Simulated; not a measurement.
Geometry optimisation, DFT PBE, scalar-relativistic, plane waves, PAW.

Input file:

```yaml
crystal:
  lattice:
    - [6.892979, -2.421191, 0.0]
    - [6.892979, 2.421191, 0.0]
    - [-5.500686, 0.0, 6.796669]
  atoms:
    - { symbol: Si, position: [0.4189459, 0.9101184, 0.648975] }
    - { symbol: Si, position: [0.0922104, 0.5708287, 0.8464453] }
    - { symbol: Si, position: [0.5797415, 0.0868119, 0.3459539] }
    - { symbol: Si, position: [0.9086184, 0.418819, 0.1502586] }
    - { symbol: Si, position: [0.9730696, 0.0232297, 0.2515783] }
    - { symbol: Si, position: [0.0284704, 0.9706718, 0.7479549] }
    - { symbol: O, position: [0.7160338, 0.149792, 0.3081193] }
    - { symbol: O, position: [0.843689, 0.290168, 0.1930624] }
    - { symbol: O, position: [0.2762615, 0.8531087, 0.6863959] }
    - { symbol: "N", position: [0.134999, 0.7218414, 0.810069] }
    - { symbol: O, position: [0.2679174, 0.9482133, 0.432456] }
    - { symbol: O, position: [0.0701633, 0.7158342, 0.0615953] }
    - { symbol: O, position: [0.2119424, 0.3720066, 0.3140971] }
    - { symbol: O, position: [0.6297991, 0.8018168, 0.1993494] }
    - { symbol: O, position: [0.7916095, 0.6291672, 0.6896175] }
    - { symbol: O, position: [0.353116, 0.2154374, 0.8030183] }
    - { symbol: O, position: [0.9389464, 0.2703197, 0.9365493] }
total_charge: 1
basis:
  ecutwfc: 420.0
kpoints:
  mp_grid: { grid: [3, 3, 2] }
hamiltonian:
  xc: pbe
  pseudopotentials: { kind: paw, paw: { folder: soft_1 } }
scf:
  occupations: { method: fermi_dirac, width: 0.05 }
  lower_state_search: "off"
relax:
  f_tol: 0.03
  max_steps: 60
  adjacent_minimum: "off"
```

Run as:

```bash
$ dft run input.yaml --threads 2 --pin off --max-ram 5120MiB --backend cpu --events-out ev --progress --plain --runs-dir out
```

Where does it end, and by what steps?

The run converged. Limits of this set-up: coarse k mesh, no spin, though dangling bonds at a vacancy may carry it, a small cell, in which the defect meets its images, charged cell in a uniform background, uncorrected. After 28 steps the energy has fallen by 3.974 eV; Si3 moved furthest, 1.66 Å. Joined: Si3–O16 (4.44 → 1.85 Å), Si4–N10 (3.50 → 1.96 Å), Si6–O14 (3.62 → 1.76 Å).

```
step  energy less start (eV)  largest force component (eV/Å)  accepted
   0                  0.0000                           4.314       yes
   1                 -0.7436                           2.336       yes
   2                 -1.8870                           1.580       yes
   3                 -2.3820                           0.882       yes
   4                 -2.5716                           0.693       yes
   5                 -2.6015                           0.749       yes
   6                 -2.6482                           0.316       yes
   7                 -2.7387                           0.198       yes
   8                 -2.8350                           0.463       yes
   9                 -2.9978                           0.722       yes
  10                 -3.2473                           0.922       yes
  11                 -3.4661                           0.953       yes
  12                 -3.5974                           1.228       yes
  13                 -3.6912                           0.609       yes
  14                 -3.7028                           0.510       yes
  15                 -3.7426                           0.593       yes
  16                 -3.7577                           0.239       yes
  17                 -3.7681                           0.121       yes
  18                 -3.7806                           0.384       yes
  19                 -3.7868                           0.089       yes
  20                 -3.7919                           0.129       yes
  21                 -3.8241                           0.418       yes
  22                 -3.8653                           0.329       yes
  23                 -3.9410                           0.373       yes
  24                 -3.9628                           0.245       yes
  25                 -3.9550                           0.312        no
  26                 -3.9723                           0.154       yes
  27                 -3.9738                           0.061       yes
  28                 -3.9740                           0.014       yes
```

```xyz
17
Lattice="6.8930 -2.4212 0.0000 6.8930 2.4212 0.0000 -5.5007 0.0000 6.7967" Properties=species:S:1:pos:R:3
Si 5.509 1.138 4.740
Si -0.046 1.062 6.234
Si 3.289 -0.522 0.951
Si 7.984 -0.909 0.346
Si 5.606 -2.100 2.039
Si 2.795 1.328 5.682
O 4.272 -1.105 2.089
O 6.836 -1.197 1.482
O 3.905 0.920 4.556
N 1.476 0.346 6.028
O 6.004 2.038 3.482
O 5.214 1.574 0.960
O 2.431 0.806 1.204
O 9.130 0.734 0.318
O 6.346 -0.214 5.138
O -1.232 -0.254 6.203
O 2.583 -1.921 5.815
```

Whether the end is a true minimum wasn't checked by a vibrational analysis.

Time of the run: 2.7 min on 2 threads of Arm Neoverse V2 (shared host), peak memory 0.52 GiB.
